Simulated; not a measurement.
# TeAs (Fm-3m): further runs

The runs below take TeAs through single point, equation of state, with PBEsol.

Everything below comes from runs of the program. Logs are shortened: lines on timing, memory, paths and dates and some standing lists are left out, and cuts for length are marked.

### Step 1. The structure

It takes space group Fm-3m (No. 225, cubic). Conventional cell: a = 5.935 Å, b = 5.935 Å, c = 5.935 Å, α = 90.00°, β = 90.00°, γ = 90.00°. Te (site symmetry m-3m) has 6 As at 2.97 Å as nearest neighbours. As (site symmetry m-3m) has 6 Te at 2.97 Å as nearest neighbours.

The cell comes from a database or a generator and needn't be the stable form of this composition.

### Step 2. Single point, PBEsol, 24.57 Å³/atom (volume scaled by 0.94)

File input.yaml:

```yaml
crystal:
  lattice:
    - [0.0, 2.9070853685, 2.9070853685]
    - [2.9070853685, 0.0, 2.9070853685]
    - [2.9070853685, 2.9070853685, 0.0]
  atoms:
    - { symbol: Te, position: [0.5, 0.5, 0.5] }
    - { symbol: As, position: [0.0, 0.0, 0.0] }
kpoints:
  mp_grid: { grid: [8, 8, 8] }
scf:
  occupations: { method: fermi_dirac, width: 0.05 }
hamiltonian:
  xc: pbesol
  pseudopotentials: { kind: all_electron, lapw: { basis_error: 0.001 } }
output:
  forces: true
  stress: true
  eigenvalues: true
```

Potentials or basis: all-electron LAPW, scalar-relativistic.

Run with:

```console
dft run input.yaml --threads 1 --pin off --max-ram 3072MiB --backend cpu --events-out ev --progress --plain --runs-dir out
```

The log of the run:

```text
Warning: RAYON_NUM_THREADS=1 ignored (pool sized by the plan → 1); use --threads N
LAPW: plane waves up to 7.407 Å⁻¹, error target 1.0e-3 eV per atom; small_component_spin mean_spin; As in spheres of 1.414 Å, 23 of its electrons in bands, Dirac shells []; Te in spheres of 1.494 Å, 24 of its electrons in bands, Dirac shells [] (how accurate: hamiltonian.pseudopotentials.lapw.basis_error, Limitations)
Engine: dft, x86_64-unknown-linux-gnu
Pseudopotentials: kind: all_electron
Pseudopotential: Te, LAPW, valence charge 24, lapw/all_electron/scalar/gaussian/Te, Koelling and Harmon's equation, gaussian nucleus
Pseudopotential: As, LAPW, valence charge 23, lapw/all_electron/scalar/gaussian/As, Koelling and Harmon's equation, gaussian nucleus
Functional definition: PBEsol
  exchange = pbesol_x
  correlation = pbesol_c
Crystal: 2 atoms, lattice volume = 49.136 Å³
Basis set: ecut = 209.00243540734292 eV, 331 PW (Γ), exchange–correlation at level 2
Bands: 29, of which v1, the nominal top of the filled ones, is band 24 counted from 1 (23 counted from 0)
Symmetry: 48 space group operations
Space group: Fm-3m (ITA 225), of the structure as read, at distance tolerance 3.7e-5 Å
k-points: 29 of 512
Non-local potential: Te, projectors of the file, none
Non-local potential: As, projectors of the file, none
Initial density: superposition of atomic densities (chi_scale 0.1, normalization cell, long waves kept (reshape's long-wave potential 0.00 eV rms))
Initial wavefunctions: plane waves of lowest kinetic energy (no species holds an atomic orbital)
Functional: x = pbesol(κ = 0.804, μ = 0.12345679012345678), c = pbesol(β = 0.046)
iter 1 solved again at ethr=2.23e-4 eV; its pass at ethr=1.00e-1 eV (dr2=1.05e-1 eV) is discarded
SCF iter   1: F=—  HF=-246286.667769 eV  |F-HF|=—  |Δ(HF+E_count)|=         —  Δρ=1.28e-2  dr2=1.05e-1  ethr=2.23e-4  ⟨swp⟩=2.9  Hψ=5636  notcnv=0
preconditioner: auto → LDOS  [metal: Δε(μ)=0.130 eV  Ē_g=11.249 eV  σ=0.050 eV  W_gap=0.45  n_scr=14 (ndim 8)  ℏωp=17.6 eV  f_vac=0.020  D(μ)=1.08/eV (n_scr^D=8)  β→1.0]
iter 2 solved again at ethr=1.46e-6 eV; its pass at ethr=2.23e-4 eV (dr2=6.86e-4 eV) is discarded
SCF iter   2: F=—  HF=-246286.641841 eV  |F-HF|=—  |Δ(HF+E_count)|=   2.59e-2  Δρ=1.22e-3  dr2=6.84e-4  ethr=1.46e-6  ⟨swp⟩=2.0  Hψ=4311  notcnv=0
SCF iter   3: F=—  HF=-246286.642055 eV  |F-HF|=—  |Δ(HF+E_count)|=   2.15e-4  Δρ=2.50e-4  dr2=4.63e-5  ethr=1.46e-6  ⟨swp⟩=2.4  Hψ=2468  notcnv=0
SCF iter   4: F=—  HF=-246286.639810 eV  |F-HF|=—  |Δ(HF+E_count)|=   2.25e-3  Δρ=2.11e-4  dr2=2.69e-5  ethr=9.85e-8  ⟨swp⟩=2.9  Hψ=2559  notcnv=0
SCF iter   5: F=—  HF=-246286.639816 eV  |F-HF|=—  |Δ(HF+E_count)|=   6.35e-6  Δρ=6.51e-5  dr2=2.68e-6  ethr=5.72e-8  ⟨swp⟩=2.0  Hψ=2457  notcnv=0
SCF iter   6: F=—  HF=-246286.639812 eV  |F-HF|=—  |Δ(HF+E_count)|=   4.33e-6  Δρ=1.81e-5  dr2=2.05e-7  ethr=5.70e-9  ⟨swp⟩=2.0  Hψ=2458  notcnv=0
SCF iter   7: F=-246286.639812 eV  HF=-246286.639812 eV  |F-HF|=3.23e-9  |Δ(HF+E_count)|=   1.38e-7  Δρ=2.33e-6  dr2=1.61e-9  ethr=4.36e-10  ⟨swp⟩=2.8  Hψ=2502  notcnv=0
SCF 1 converged in 7 iterations: F = -246286.639812 eV  dr2 = 1.61e-9
SCF converged after 7 iterations
Free energy (F): -246286.639812 eV
Harris-Foulkes:  -246286.639812 eV  (|F-HF|=3.23e-9)
Internal energy: -246286.630670 eV  (E = F + TS)
E sigma→0 (E₀):  -246286.635241 eV
Entropy (-TS):   -0.009142 eV (-4.571 meV/atom)
Fermi energy:    12.932621 eV
--- Per-component energies (eV) ---
  E_band       = -2317.396577
  E_kinetic    = 258004.729822
  E_xc         = -6949.984188
  E_electrostatic = -497341.376304  (all electrons and nuclei)
  E_smearing   = -0.009142  (= −TS)
  E_closure    = 0.000000  (closes the sum)
  E_atoms      = -246278.157644  (free atoms, spherical and without spin; not in F)
  Σ components = -246286.639812   (vs F -246286.639812, Δ=0.00e0)
  Basis errors (estimates in eV, not in F): energy 3.4e-4 per atom: plane waves 3.2e-4 (1.8e-4 summed), levels above the bands 3.1e-64, relativity 9.5e-9, radial functions 2.2e-5, core shells 4.7e-10; eigenvalues (radial functions only) 6.3e-6; not estimated: angular momenta, meshes, grids; target (lapw.basis_error) 1.0e-3; muffin-tin radii As 1.414 Å, Te 1.494 Å
--- Forces (eV/Å), atoms counted from 1 ---
  atom   1  Te     0.00000000    -0.00000000    -0.00000000
  atom   2  As    -0.00000000     0.00000000    -0.00000000
  max |Σ_I F_I| component: 3.29e-31 eV/Å
--- Stress (GPa, compression-positive) ---
        1.465693       0.000000       0.000000
        0.000000       1.465693       0.000000
        0.000000       0.000000       1.465693
  P = ⅓ Tr σ = 1.4657 GPa (14.657 kbar)
--- Band table (eV; the first three rows and the last of 29) ---
  k-point 0: bands = ["-172.2820", "-146.9700", "-115.8434", "-115.8434", "-115.8434", "-97.0744", "-97.0744", "-97.0744", "-24.5165", "-24.5165", "-24.5155", "-24.5155", "-24.5155", "-23.0820", "-23.0820", "-23.0820", "-23.0813", "-23.0813", "-1.7493", "6.2460", "10.2573", "10.2573", "10.2573", "15.4462", "15.4462", "15.4462", "17.8039", "17.8039", "17.8039"]
  k-point 1: bands = ["-172.2820", "-146.9700", "-115.8434", "-115.8434", "-115.8434", "-97.0744", "-97.0744", "-97.0744", "-24.5161", "-24.5161", "-24.5154", "-24.5151", "-24.5151", "-23.0820", "-23.0820", "-23.0820", "-23.0818", "-23.0818", "-1.5664", "5.5767", "10.2932", "10.2932", "10.5828", "14.7292", "14.7292", "14.8918", "17.7123", "18.1707", "18.1707"]
  k-point 2: bands = ["-172.2820", "-146.9700", "-115.8434", "-115.8434", "-115.8434", "-97.0744", "-97.0744", "-97.0744", "-24.5156", "-24.5156", "-24.5149", "-24.5139", "-24.5139", "-23.0831", "-23.0831", "-23.0821", "-23.0819", "-23.0819", "-1.0234", "4.1468", "10.4382", "10.4382", "11.0784", "13.4627", "13.4627", "13.8504", "18.2331", "19.2273", "19.2273"]
  k-point 28: bands = ["-172.2820", "-146.9700", "-115.8434", "-115.8434", "-115.8434", "-97.0744", "-97.0744", "-97.0744", "-24.5156", "-24.5140", "-24.5140", "-24.5136", "-24.5114", "-23.0843", "-23.0835", "-23.0819", "-23.0819", "-23.0813", "1.4370", "2.0578", "6.9281", "6.9281", "11.8512", "12.3523", "18.0236", "18.0236", "18.3585", "18.3585", "24.1733"]
```

Run time: 5.7 s. Hardware: 1 thread of AMD EPYC 7R43 (Zen 3), shared host; peak memory 0.31 GiB.

What came out:

```
Free energy            : -246286.6398 eV
Pressure               : 1.5 GPa
Band gap on the k mesh : none (metal or under the smearing width)
```

### Step 3. Single point, PBEsol, 25.09 Å³/atom (volume scaled by 0.96)

input.yaml: that of step 2 with these lines changed.

```diff
@@ -2,5 +2,5 @@
   lattice:
-    - [0.0, 2.9070853685, 2.9070853685]
-    - [2.9070853685, 0.0, 2.9070853685]
-    - [2.9070853685, 2.9070853685, 0.0]
+    - [0.0, 2.9275584752, 2.9275584752]
+    - [2.9275584752, 0.0, 2.9275584752]
+    - [2.9275584752, 2.9275584752, 0.0]
   atoms:
```

Potentials or basis: all-electron LAPW, scalar-relativistic.

Run with:

```console
dft run input.yaml --threads 1 --pin off --max-ram 3072MiB --backend cpu --events-out ev --progress --plain --runs-dir out
```

Wall time 6.6 s (1 thread of AMD EPYC 7R43 (Zen 3), shared host); peak memory 0.33 GiB.

Results (log left out):

- Free energy: -246286.6441 eV
- Pressure: -0.1 GPa
- Band gap on the k mesh: none (metal or under the smearing width)

### Step 4. Single point, PBEsol, 25.61 Å³/atom (volume scaled by 0.98)

input.yaml: that of step 3 with these lines changed.

```diff
@@ -2,5 +2,5 @@
   lattice:
-    - [0.0, 2.9275584752, 2.9275584752]
-    - [2.9275584752, 0.0, 2.9275584752]
-    - [2.9275584752, 2.9275584752, 0.0]
+    - [0.0, 2.9477491717, 2.9477491717]
+    - [2.9477491717, 0.0, 2.9477491717]
+    - [2.9477491717, 2.9477491717, 0.0]
   atoms:
```

Run with:

```console
dft run input.yaml --threads 1 --pin off --max-ram 3072MiB --backend cpu --events-out ev --progress --plain --runs-dir out
```

It took 5.5 s on 1 thread of AMD EPYC 7R43 (Zen 3), shared host; peak memory 0.34 GiB.

Results (log left out):

```
Free energy            : -246286.6388 eV
Pressure               : -1.5 GPa
Band gap on the k mesh : none (metal or under the smearing width)
```

### Step 5. Single point, PBEsol, 26.14 Å³/atom

input.yaml: that of step 4 with these lines changed.

```diff
@@ -2,5 +2,5 @@
   lattice:
-    - [0.0, 2.9477491717, 2.9477491717]
-    - [2.9477491717, 0.0, 2.9477491717]
-    - [2.9477491717, 2.9477491717, 0.0]
+    - [0.0, 2.967667, 2.967667]
+    - [2.967667, 0.0, 2.967667]
+    - [2.967667, 2.967667, 0.0]
   atoms:
```

Run with:

```console
dft run input.yaml --threads 1 --pin off --max-ram 3072MiB --backend cpu --events-out ev --progress --plain --runs-dir out
```

Wall time 6.3 s (1 thread of AMD EPYC 7R43 (Zen 3), shared host); peak memory 0.34 GiB.

The run converged. Its results:

- Free energy: -246286.6247 eV
- Pressure: -2.8 GPa
- Band gap on the k mesh: none (metal or under the smearing width)

### Step 6. Single point, PBEsol, 26.66 Å³/atom (volume scaled by 1.02)

input.yaml: that of step 5 with these lines changed.

```diff
@@ -2,5 +2,5 @@
   lattice:
-    - [0.0, 2.967667, 2.967667]
-    - [2.967667, 0.0, 2.967667]
-    - [2.967667, 2.967667, 0.0]
+    - [0.0, 2.9873209966, 2.9873209966]
+    - [2.9873209966, 0.0, 2.9873209966]
+    - [2.9873209966, 2.9873209966, 0.0]
   atoms:
```

Potentials or basis: all-electron LAPW, scalar-relativistic.

Run with:

```console
dft run input.yaml --threads 1 --pin off --max-ram 3072MiB --backend cpu --events-out ev --progress --plain --runs-dir out
```

Run time: 5.2 s. Hardware: 1 thread of AMD EPYC 7R43 (Zen 3), shared host; peak memory 0.33 GiB.

Results (log left out):

* Free energy: -246286.6029 eV
* Pressure: -3.9 GPa
* Band gap on the k mesh: none (metal or under the smearing width)

### Step 7. Single point, PBEsol, 27.18 Å³/atom (volume scaled by 1.04)

input.yaml: that of step 6 with these lines changed.

```diff
@@ -2,5 +2,5 @@
   lattice:
-    - [0.0, 2.9873209966, 2.9873209966]
-    - [2.9873209966, 0.0, 2.9873209966]
-    - [2.9873209966, 2.9873209966, 0.0]
+    - [0.0, 3.0067197285, 3.0067197285]
+    - [3.0067197285, 0.0, 3.0067197285]
+    - [3.0067197285, 3.0067197285, 0.0]
   atoms:
```

Run with:

```console
dft run input.yaml --threads 1 --pin off --max-ram 3072MiB --backend cpu --events-out ev --progress --plain --runs-dir out
```

It took 6.2 s on 1 thread of AMD EPYC 7R43 (Zen 3), shared host; peak memory 0.33 GiB.

The run converged. Its results:

```
Free energy            : -246286.5742 eV
Pressure               : -4.9 GPa
Band gap on the k mesh : none (metal or under the smearing width)
```

### Step 8. Single point, PBEsol, 27.70 Å³/atom (volume scaled by 1.06)

input.yaml: that of step 7 with these lines changed.

```diff
@@ -2,5 +2,5 @@
   lattice:
-    - [0.0, 3.0067197285, 3.0067197285]
-    - [3.0067197285, 0.0, 3.0067197285]
-    - [3.0067197285, 3.0067197285, 0.0]
+    - [0.0, 3.0258713259, 3.0258713259]
+    - [3.0258713259, 0.0, 3.0258713259]
+    - [3.0258713259, 3.0258713259, 0.0]
   atoms:
```

Run with:

```console
dft run input.yaml --threads 1 --pin off --max-ram 3072MiB --backend cpu --events-out ev --progress --plain --runs-dir out
```

Wall time 6.2 s (1 thread of AMD EPYC 7R43 (Zen 3), shared host); peak memory 0.32 GiB.

It converged, with:

* Free energy: -246286.5393 eV
* Pressure: -5.8 GPa
* Band gap on the k mesh: none (metal or under the smearing width)

### Step 9. Equation of state, PBEsol

Potentials or basis: all-electron LAPW, scalar-relativistic.

This step only gathers the single runs of the series.

What came out:

```yaml
Equilibrium_volume: 25.05 Å³/atom
Bulk_modulus: 72 GPa
Pressure_derivative_of_the_bulk_modulus: 4.4
```

Energy against volume, from the lowest point:
```csv
volume (Å³/atom),energy (meV/atom)
24.568,2.16
25.091,0.00
25.614,2.69
26.136,9.71
26.659,20.61
27.182,34.98
27.705,52.43
```

Spin-orbit coupling is left out, which matters for the levels of Te.
